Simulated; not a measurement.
## Eu3Te under changes of volume

One of the cells (34.264 Å³/atom); the others are scaled copies at fixed shape and fractional positions:

```
CELL_PARAMETERS angstrom
5.15586 0.00000 0.00000
0.00000 5.15586 0.00000
0.00000 0.00000 5.15586
ATOMIC_POSITIONS crystal
Eu 0.50000 0.50000 0.00000
Eu 0.50000 0.00000 0.50000
Eu 0.00000 0.50000 0.50000
Te 0.00000 0.00000 0.00000
```

The cell comes from a database or a generator and needn't be the stable form of this composition.

| Property | Result |
| --- | --- |
| Program | unnamed code |
| Functional | PBE |
| Potentials or basis | built-in PAW |
| Cutoff | 420 eV (not typed: the program's choice for these potentials) |
| k mesh | 5 × 5 × 5 |
| Occupations | fermi-dirac, width 0.05 eV |
| Spin | collinear spin, ferromagnetic start |
| Starting moments | [7.0, 7.0, 7.0, 0.0] μB |

```csv
volume (Å³/atom),energy over the lowest point (meV/atom),pressure (GPa),moment (μB per cell)
32.209,0.94,0.4,22.66
32.894,0.00,-0.1,22.64
33.579,0.96,-0.5,22.64
34.264,3.73,-0.9,22.64
34.950,8.11,-1.2,22.65
35.635,?,?,?
36.320,21.02,-1.8,22.68
```

Question: What does the run at 35.635 Å³/atom give?

Answer: Energy over the lowest point 13.93 meV/atom; pressure -1.5 GPa; moment 22.67 μB per cell.

Worked out: A Birch-Murnaghan fit of order 3 (a polynomial in V^(-2/3)) to the other rows has its minimum at 32.88 Å³/atom with B0 = V·E''(V) = 22 GPa and B' = 3.9. It gives 13.91 meV/atom at 35.635 Å³/atom, against the run's 13.93, and -dE/dV = -1.5 GPa, against -1.5. A parabola through the other rows of the moment, of slope 0.0246 μB per Å³/atom there, gives 22.66 μB, against the run's 22.67.

Energies are extrapolated to zero smearing.

Caveats: without U or exact exchange the f levels are misplaced, which can close gaps and shift moments and volumes.

Cost: 7 timed runs behind this (PBE single point; inputs of 4 atoms) needed 17 to 23 s of wall time each (median 19 s), on 2 threads of Intel Xeon at 2.5 GHz (Skylake/Cascade Lake). Launch command: `dft run input.yaml --threads 2 --pin off --max-ram 5120MiB --backend cpu --events-out ev --progress --plain --runs-dir out`. The hosts were shared, and the program was a development build.
